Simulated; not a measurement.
**WSe2: Ta on a W site**

What does Ta on a W site do to the electrons of WSe2? The defect is relaxed in a supercell and its densities are compared with the perfect crystal's.

Program: an electronic-structure code. Level of theory: DFT PBE, scalar-relativistic, plane waves, PAW. These are calculated values, not measurements.

## 1. Starting point

Symmetry: P6_3/mmc, No. 194, hexagonal system. Conventional cell: a = 3.290 Å, b = 3.290 Å, c = 12.970 Å, α = 90.00°, β = 90.00°, γ = 120.00°. W (site symmetry -6m2) is surrounded by 6 Se at 2.53 Å. Se (site symmetry 3m) has 3 W at 2.53 Å as nearest neighbours.

Coordinates:

```cif
data_structure
_symmetry_space_group_name_H-M 'P6_3/mmc'
_symmetry_Int_Tables_number 194
_cell_length_a 3.2900
_cell_length_b 3.2900
_cell_length_c 12.9700
_cell_angle_alpha 90.000
_cell_angle_beta 90.000
_cell_angle_gamma 120.000
_cell_volume 121.58
loop_
_atom_site_label
_atom_site_type_symbol
_atom_site_symmetry_multiplicity
_atom_site_Wyckoff_symbol
_atom_site_fract_x
_atom_site_fract_y
_atom_site_fract_z
_atom_site_occupancy
W1 W 2 c 0.33333 0.66667 0.25000 1
Se1 Se 4 f 0.33333 0.66667 0.62100 1
```

The runs take a perfect supercell of 54 atoms; the defect goes to fractional position (0.111, 0.222, 0.250).

## 2. The perfect supercell

Contents of input.yaml:

```yaml
crystal:
  lattice:
    - [9.87, 0.0, 0.0]
    - [-4.935, 8.547671, 0.0]
    - [0.0, 0.0, 12.97]
  atoms:
    - { symbol: W, position: [0.111111, 0.222222, 0.25] }
    - { symbol: W, position: [0.111111, 0.555556, 0.25] }
    - { symbol: W, position: [0.111111, 0.888889, 0.25] }
    - { symbol: W, position: [0.444444, 0.222222, 0.25] }
    - { symbol: W, position: [0.444444, 0.555556, 0.25] }
    - { symbol: W, position: [0.444444, 0.888889, 0.25] }
    - { symbol: W, position: [0.777778, 0.222222, 0.25] }
    - { symbol: W, position: [0.777778, 0.555556, 0.25] }
    - { symbol: W, position: [0.777778, 0.888889, 0.25] }
    - { symbol: W, position: [0.222222, 0.111111, 0.75] }
    - { symbol: W, position: [0.222222, 0.444444, 0.75] }
    - { symbol: W, position: [0.222222, 0.777778, 0.75] }
    - { symbol: W, position: [0.555556, 0.111111, 0.75] }
    - { symbol: W, position: [0.555556, 0.444444, 0.75] }
    - { symbol: W, position: [0.555556, 0.777778, 0.75] }
    - { symbol: W, position: [0.888889, 0.111111, 0.75] }
    - { symbol: W, position: [0.888889, 0.444444, 0.75] }
    - { symbol: W, position: [0.888889, 0.777778, 0.75] }
    - { symbol: Se, position: [0.111111, 0.222222, 0.621] }
    - { symbol: Se, position: [0.111111, 0.555556, 0.621] }
    - { symbol: Se, position: [0.111111, 0.888889, 0.621] }
    - { symbol: Se, position: [0.444444, 0.222222, 0.621] }
    - { symbol: Se, position: [0.444444, 0.555556, 0.621] }
    - { symbol: Se, position: [0.444444, 0.888889, 0.621] }
    - { symbol: Se, position: [0.777778, 0.222222, 0.621] }
    - { symbol: Se, position: [0.777778, 0.555556, 0.621] }
    - { symbol: Se, position: [0.777778, 0.888889, 0.621] }
    - { symbol: Se, position: [0.222222, 0.111111, 0.121] }
    - { symbol: Se, position: [0.222222, 0.444444, 0.121] }
    - { symbol: Se, position: [0.222222, 0.777778, 0.121] }
    - { symbol: Se, position: [0.555556, 0.111111, 0.121] }
    - { symbol: Se, position: [0.555556, 0.444444, 0.121] }
    - { symbol: Se, position: [0.555556, 0.777778, 0.121] }
    - { symbol: Se, position: [0.888889, 0.111111, 0.121] }
    - { symbol: Se, position: [0.888889, 0.444444, 0.121] }
    - { symbol: Se, position: [0.888889, 0.777778, 0.121] }
    - { symbol: Se, position: [0.111111, 0.222222, 0.879] }
    - { symbol: Se, position: [0.111111, 0.555556, 0.879] }
    - { symbol: Se, position: [0.111111, 0.888889, 0.879] }
    - { symbol: Se, position: [0.444444, 0.222222, 0.879] }
    - { symbol: Se, position: [0.444444, 0.555556, 0.879] }
    - { symbol: Se, position: [0.444444, 0.888889, 0.879] }
    - { symbol: Se, position: [0.777778, 0.222222, 0.879] }
    - { symbol: Se, position: [0.777778, 0.555556, 0.879] }
    - { symbol: Se, position: [0.777778, 0.888889, 0.879] }
    - { symbol: Se, position: [0.222222, 0.111111, 0.379] }
    - { symbol: Se, position: [0.222222, 0.444444, 0.379] }
    - { symbol: Se, position: [0.222222, 0.777778, 0.379] }
    - { symbol: Se, position: [0.555556, 0.111111, 0.379] }
    - { symbol: Se, position: [0.555556, 0.444444, 0.379] }
    - { symbol: Se, position: [0.555556, 0.777778, 0.379] }
    - { symbol: Se, position: [0.888889, 0.111111, 0.379] }
    - { symbol: Se, position: [0.888889, 0.444444, 0.379] }
    - { symbol: Se, position: [0.888889, 0.777778, 0.379] }
basis:
  ecutwfc: 420
  fft_grid_basis: typed
kpoints:
  mp_grid: { grid: [3, 3, 1] }
hamiltonian:
  xc: pbe
  pseudopotentials: { kind: paw }
scf:
  occupations: { method: gaussian, width: 0.05 }
output:
  forces: true
  stress: false
  eigenvalues: true
  bader: false
  write_density: true
  volumetric_format: npy
```

Started as:

```bash
$ dft run input.yaml --threads 8 --pin off --max-ram 16384MiB --backend cpu --events-out ev --progress --plain --runs-dir out
```

What it wrote, shortened:

```text
Warning: the atoms were moved onto the symmetric positions of the space group found under crystal.symmetry.tolerance 1.0e-5 (fractional; no operation is sought that the atoms, as they stand in a round, miss by more than twice it, and no atom is moved by as much as it), and the run uses [...]
Warning: RAYON_NUM_THREADS=8 ignored (pool sized by the plan → 8); use --threads N
[...]
Pseudopotentials: kind: paw
Pseudopotential: W, paw, valence charge 14, recommended cutoff 420 eV (normal), W.paw
Pseudopotential: Se, paw, valence charge 16, recommended cutoff 420 eV (normal), Se.paw
Functional definition: PBE
[...]
Crystal: 54 atoms, lattice volume = 1094.221 Å³
Basis set: ecut = 420 eV, 21415 PW (Γ), exchange–correlation on 144×144×180 points (8 copies of the dense FFT grid, shifted against one another)
Bands: 497, of which v1, the nominal top of the filled ones, is band 414 counted from 1 (413 counted from 0)
Symmetry: 216 space group operations
Space group: P63/mmc (ITA 194), of the structure as read, at distance tolerance 1.0e-4 Å
k-points: 3 of 9
[...]
SCF iter   1: F=—  HF=-383842.368751 eV  |F-HF|=—  |Δ(HF+E_count)|=         —  Δρ=4.36e-3  dr2=5.19e-2  ethr=1.77e-3  ⟨swp⟩=6.0  Hψ=5995  notcnv=0  defer=18
[...]
SCF iter   8: F=-383842.481253 eV  HF=-383842.481253 eV  |F-HF|=1.54e-8  |Δ(HF+E_count)|=   1.82e-7  Δρ=8.44e-7  dr2=7.41e-9  ethr=1.21e-11  ⟨swp⟩=7.0  Hψ=5570  notcnv=0
[...]
SCF converged after 8 iterations
Free energy (F): -383842.481253 eV
[...]
E sigma→0 (E₀):  -383842.481253 eV
Fermi energy:    13.492033 eV
[...]
--- Forces (eV/Å), atoms counted from 1 ---
  atom   1  W     -0.00000000     0.00000000     0.00000000
  atom   2  W     -0.00000000     0.00000000     0.00000000
  atom   3  W     -0.00000000     0.00000000     0.00000000
  atom   4  W     -0.00000000     0.00000000     0.00000000
  atom   5  W     -0.00000000     0.00000000     0.00000000
  atom   6  W     -0.00000000     0.00000000     0.00000000
  atom   7  W      0.00000000     0.00000000     0.00000000
  atom   8  W     -0.00000000     0.00000000     0.00000000
[...]
--- Band table (eV) ---
[...]
```

Wall time 34 s (8 threads of Arm Neoverse N1, shared host); peak memory 6.5 GiB.

## 3. Relaxing the defect cell

Atoms within 3.2 Å of the site are nudged at random by about 0.03 Å and given small starting moments, so that symmetry and spin can break.

input.yaml, as its differences from that of step 2:

```diff
@@ -6,3 +6,3 @@
   atoms:
-    - { symbol: W, position: [0.111111, 0.222222, 0.25] }
+    - { symbol: Ta, position: [0.1170174671, 0.2257819521, 0.2515055694], spin: 0.5 }
     - { symbol: W, position: [0.111111, 0.555556, 0.25] }
@@ -33,4 +33,4 @@
     - { symbol: Se, position: [0.777778, 0.888889, 0.621] }
-    - { symbol: Se, position: [0.222222, 0.111111, 0.121] }
-    - { symbol: Se, position: [0.222222, 0.444444, 0.121] }
+    - { symbol: Se, position: [0.2223781993, 0.1118825662, 0.1187377079], spin: 0.5 }
+    - { symbol: Se, position: [0.2173095564, 0.4485129851, 0.1237599523], spin: 0.5 }
     - { symbol: Se, position: [0.222222, 0.777778, 0.121] }
@@ -39,3 +39,3 @@
     - { symbol: Se, position: [0.555556, 0.777778, 0.121] }
-    - { symbol: Se, position: [0.888889, 0.111111, 0.121] }
+    - { symbol: Se, position: [0.8909503635, 0.1090955537, 0.1240145648], spin: 0.5 }
     - { symbol: Se, position: [0.888889, 0.444444, 0.121] }
@@ -51,4 +51,4 @@
     - { symbol: Se, position: [0.777778, 0.888889, 0.879] }
-    - { symbol: Se, position: [0.222222, 0.111111, 0.379] }
-    - { symbol: Se, position: [0.222222, 0.444444, 0.379] }
+    - { symbol: Se, position: [0.2182985235, 0.1102715797, 0.3790788598], spin: 0.5 }
+    - { symbol: Se, position: [0.2257469091, 0.4405943874, 0.3772895765], spin: 0.5 }
     - { symbol: Se, position: [0.222222, 0.777778, 0.379] }
@@ -57,5 +57,7 @@
     - { symbol: Se, position: [0.555556, 0.777778, 0.379] }
-    - { symbol: Se, position: [0.888889, 0.111111, 0.379] }
+    - { symbol: Se, position: [0.8921790753, 0.1155032813, 0.3793603157], spin: 0.5 }
     - { symbol: Se, position: [0.888889, 0.444444, 0.379] }
     - { symbol: Se, position: [0.888889, 0.777778, 0.379] }
+magnetization:
+  spin_polarized: true
 basis:
@@ -73,5 +75,10 @@
   stress: false
-  eigenvalues: true
+  eigenvalues: false
   bader: false
-  write_density: true
+  write_density: false
   volumetric_format: npy
+  populations: true
+relax:
+  adjacent_minimum: "off"
+  max_steps: 25
+  f_tol: 0.05
```

Started as:

```bash
$ dft run input.yaml --threads 8 --pin off --max-ram 16384MiB --backend cpu --events-out ev --progress --plain --runs-dir out
```

What it wrote:

```text
settings of this run that can trade accuracy for cost: output.eigenvalues: false. Do not mix this run's numbers with those of runs without the same settings; the input reference describes each key
Warning: RAYON_NUM_THREADS=8 ignored (pool sized by the plan → 8); use --threads N
Engine: dft, aarch64-unknown-linux-gnu
Pseudopotentials: kind: paw
Pseudopotential: Ta, paw, valence charge 13, recommended cutoff 420 eV (normal), Ta.paw
Pseudopotential: W, paw, valence charge 14, recommended cutoff 420 eV (normal), W.paw
Pseudopotential: Se, paw, valence charge 16, recommended cutoff 420 eV (normal), Se.paw
Functional definition: PBE
  parameter kappa = 0.804
  parameter beta = 0.06672455060314922
  exchange = pbe_x(kappa = kappa, mu = beta*pi^2/3)
  correlation = pbe_c(beta = beta)
Crystal: 54 atoms, lattice volume = 1094.221 Å³
Basis set: ecut = 420 eV, 21415 PW (Γ), exchange–correlation on 144×144×180 points (8 copies of the dense FFT grid, shifted against one another)
Bands: 499, of which v1, the nominal top of the filled ones, is band 414 counted from 1 (413 counted from 0)
Symmetry: 1 space group operations
Space group: P1 (ITA 1), of the structure as read, at distance tolerance 1.0e-4 Å
Magnetic group: BNS 1.1 (UNI 1), of the structure as read, at distance tolerance 1.0e-4 Å
k-points: 5 of 9 (time reversal used)
Non-local potential: Ta, projectors of the file, l = 0: 3, l = 1: 2, l = 2: 2, l = 3: 1
Non-local potential: W, projectors of the file, l = 0: 3, l = 1: 2, l = 2: 2, l = 3: 1
Non-local potential: Se, projectors of the file, l = 0: 2, l = 1: 2, l = 2: 3, l = 3: 1
PAW form: soft (Blöchl's): semilocal exchange-correlation on the pseudo side does not see the compensation charge
PAW one-centre angular grid: Ta, 590 points (default); XC on 64 Gauss nodes
PAW one-centre angular grid: W, 590 points (default); XC on 64 Gauss nodes
PAW one-centre angular grid: Se, 590 points (default); XC on 64 Gauss nodes
Starting moments: Σ|m| = 3.5 μB on 7 of 54 sites
Initial wavefunctions: pseudopotential atomic-orbital guess
Functional: x = pbe(κ = 0.804, μ = 0.2195149727645171), c = pbe(β = 0.06672455060314922)
SCF iter   1: F=—  HF=-383396.688791 eV  |F-HF|=—  |Δ(HF+E_count)|=         —  Δρ=2.22e-2 (↑2.03e-2 ↓2.22e-2)  dr2=7.10e1  dr2_m=1.90e-1  M=0.126 μB ∫|m|=1.145 μB  β_m=0.30  ethr=3.10e-3  ⟨swp⟩=6.0  Hψ=17514  notcnv=0  defer=66
Mixer restart at iter 1: flushing history
preconditioner: auto → Resta (q_TF=auto, 2.604 Å⁻¹)  ε∞=6.1  [insulator: Δε(μ)=0.239 eV  Ē_g=8.956 eV  σ=0.050 eV  W_gap=0.64  n_scr=316 (ndim 8)  ℏωp=20.2 eV  f_vac=0.022  D(μ)=11.45/eV (n_scr^D=52)  ε∞_Penn≈6.1]
spin=Collinear: Resta preconditioning applied to the charge; magnetization (m = ρ↑ − ρ↓) channel mixes plain (no charge-response kernel on spin).
SCF iter   2: F=—  HF=-383392.657380 eV  |F-HF|=—  |Δ(HF+E_count)|=    4.03e0  Δρ=1.53e-2 (↑1.38e-2 ↓1.53e-2)  dr2=2.84e1  dr2_m=1.03e-1  M=0.158 μB ∫|m|=0.903 μB  β_m=0.54  ethr=3.10e-3  ⟨swp⟩=2.2  Hψ=5996  notcnv=0  defer=784
SCF iter   3: F=—  HF=-383389.881380 eV  |F-HF|=—  |Δ(HF+E_count)|=    2.78e0  Δρ=5.53e-3 (↑5.30e-3 ↓5.53e-3)  dr2=2.42e0  dr2_m=9.08e-3  M=0.099 μB ∫|m|=0.361 μB  β_m=0.55  ethr=3.10e-3  ⟨swp⟩=2.2  Hψ=6470  notcnv=0  defer=790
SCF iter   4: F=—  HF=-383390.184796 eV  |F-HF|=—  |Δ(HF+E_count)|=   3.03e-1  Δρ=3.09e-3 (↑3.00e-3 ↓3.09e-3)  dr2=7.84e-1  dr2_m=2.46e-3  M=0.063 μB ∫|m|=0.223 μB  β_m=0.68  ethr=2.92e-4  ⟨swp⟩=2.1  Hψ=7270  notcnv=0  defer=789
SCF iter   5: F=—  HF=-383390.360480 eV  |F-HF|=—  |Δ(HF+E_count)|=   1.76e-1  Δρ=1.77e-3 (↑1.71e-3 ↓1.77e-3)  dr2=3.69e-1  dr2_m=5.31e-4  M=0.029 μB ∫|m|=0.112 μB  β_m=0.63  ethr=9.48e-5  ⟨swp⟩=2.0  Hψ=8093  notcnv=0  defer=789
SCF iter   6: F=—  HF=-383390.313096 eV  |F-HF|=—  |Δ(HF+E_count)|=   4.74e-2  Δρ=4.83e-4 (↑4.83e-4 ↓4.81e-4)  dr2=3.91e-2  dr2_m=4.73e-5  M=0.009 μB ∫|m|=0.040 μB  β_m=0.67  ethr=4.47e-5  ⟨swp⟩=2.0  Hψ=6698  notcnv=0  defer=789
[... 125 lines left out ...]
    - { symbol: Se, position: [0.2237567415405912, 0.10935057160306967, 0.11930216207397486] }
    - { symbol: Se, position: [0.223726158461481, 0.4473863837970068, 0.11941576205302862] }
    - { symbol: Se, position: [0.22247914145150224, 0.7777661232948629, 0.12050735892284793] }
    - { symbol: Se, position: [0.555438042200089, 0.11080508776529886, 0.12033764461093763] }
    - { symbol: Se, position: [0.5556231635889274, 0.44432922800864233, 0.12090637426561669] }
    - { symbol: Se, position: [0.5553704038126901, 0.7777440179718325, 0.12030444083837714] }
    - { symbol: Se, position: [0.8855913033426137, 0.10940736312673283, 0.11955348678237791] }
    - { symbol: Se, position: [0.8890255149764226, 0.4442517942178729, 0.12083634787610269] }
    - { symbol: Se, position: [0.8890066545165045, 0.7777445738937311, 0.12083412734079715] }
    - { symbol: Se, position: [0.11134367619862144, 0.22255589025103614, 0.8795029410299348] }
    - { symbol: Se, position: [0.11134007966117637, 0.5558384883691454, 0.8795681549152837] }
    - { symbol: Se, position: [0.11130192617772694, 0.8892071651744404, 0.8796745412572651] }
    - { symbol: Se, position: [0.44472086309467357, 0.22256822736472917, 0.8796932061161301] }
    - { symbol: Se, position: [0.44469904304733904, 0.5558645281999804, 0.8796027836795792] }
    - { symbol: Se, position: [0.44468732180441295, 0.8892057329331265, 0.8796236250186227] }
    - { symbol: Se, position: [0.7780668140785166, 0.22254285291616416, 0.8795709526422608] }
    - { symbol: Se, position: [0.7780079339875211, 0.5558816434426312, 0.8797119589159652] }
    - { symbol: Se, position: [0.7780507262159196, 0.8892961001822964, 0.8795905423111288] }
    - { symbol: Se, position: [0.22377482321563794, 0.1093952545324942, 0.3806619150813487] }
    - { symbol: Se, position: [0.22386467893262363, 0.44742051231252566, 0.38076864236314756] }
    - { symbol: Se, position: [0.2224320150315699, 0.7778560688006618, 0.37985558452360435] }
    - { symbol: Se, position: [0.5553817822394056, 0.11099254121064538, 0.3798688384894421] }
    - { symbol: Se, position: [0.5551983818431648, 0.44415811805264865, 0.3792850142641869] }
    - { symbol: Se, position: [0.5555336808683404, 0.7777807654938639, 0.379896077518029] }
    - { symbol: Se, position: [0.8857003578452814, 0.10947635468544778, 0.38064621511852853] }
    - { symbol: Se, position: [0.8889158830024548, 0.4441627818811388, 0.3794752979193353] }
    - { symbol: Se, position: [0.8889483733286666, 0.7778902769082499, 0.3794242512958778] }
--- Löwdin populations: 54 sites ---
  site symbol       q [e]    m [muB]
     0     Ta     12.6239    -0.0000
     1      W     13.6079    -0.0000
     2      W     13.6082    -0.0000
     3      W     13.6082    -0.0000
     4      W     13.6080    -0.0000
     5      W     13.6085    -0.0000
     6      W     13.6082    -0.0000
     7      W     13.6113    -0.0000
     8      W     13.6081    -0.0000
     9      W     13.6104    -0.0000
    10      W     13.6106    -0.0000
    11      W     13.6113    -0.0000
    12      W     13.6113    -0.0000
    13      W     13.6110    -0.0000
    14      W     13.6114    -0.0000
    15      W     13.6105    -0.0000
    16      W     13.6110    -0.0000
    17      W     13.6109    -0.0000
    18     Se     16.0821     0.0000
    19     Se     16.0824     0.0000
    20     Se     16.0824     0.0000
    21     Se     16.0823     0.0000
    22     Se     16.0822     0.0000
    23     Se     16.0841     0.0000
    24     Se     16.0825     0.0000
    25     Se     16.0851     0.0000
    26     Se     16.0824     0.0000
    27     Se     16.1258     0.0000
    28     Se     16.1254     0.0000
    29     Se     16.0902     0.0000
    30     Se     16.0898     0.0000
    31     Se     16.0944     0.0000
    32     Se     16.0902     0.0000
    33     Se     16.1258     0.0000
    34     Se     16.0942     0.0000
    35     Se     16.0939     0.0000
    36     Se     16.0819     0.0000
    37     Se     16.0823     0.0000
    38     Se     16.0826     0.0000
    39     Se     16.0827     0.0000
    40     Se     16.0824     0.0000
    41     Se     16.0841     0.0000
    42     Se     16.0823     0.0000
    43     Se     16.0851     0.0000
    44     Se     16.0824     0.0000
    45     Se     16.1253     0.0000
    46     Se     16.1255     0.0000
    47     Se     16.0906     0.0000
    48     Se     16.0899     0.0000
    49     Se     16.0945     0.0000
    50     Se     16.0900     0.0000
    51     Se     16.1260     0.0000
    52     Se     16.0941     0.0000
    53     Se     16.0939     0.0000
  spilling = 0.004424 (of n_electrons = 827.000000)
settings of this run that can trade accuracy for cost: output.eigenvalues: false. Do not mix this run's numbers with those of runs without the same settings; the input reference describes each key
```

Run time: 21 min. Hardware: 8 threads of Arm Neoverse N1, shared host; peak memory 10 GiB.

| step | energy from step 1 (eV) | largest force component (eV/Å) |
| --- | --- | --- |
| 1 | 0.000 | 1.183 |
| 2 | 0.128 | 0.921 |
| 3 | -0.276 | 0.034 |

(Continued in part 2 of 2.)
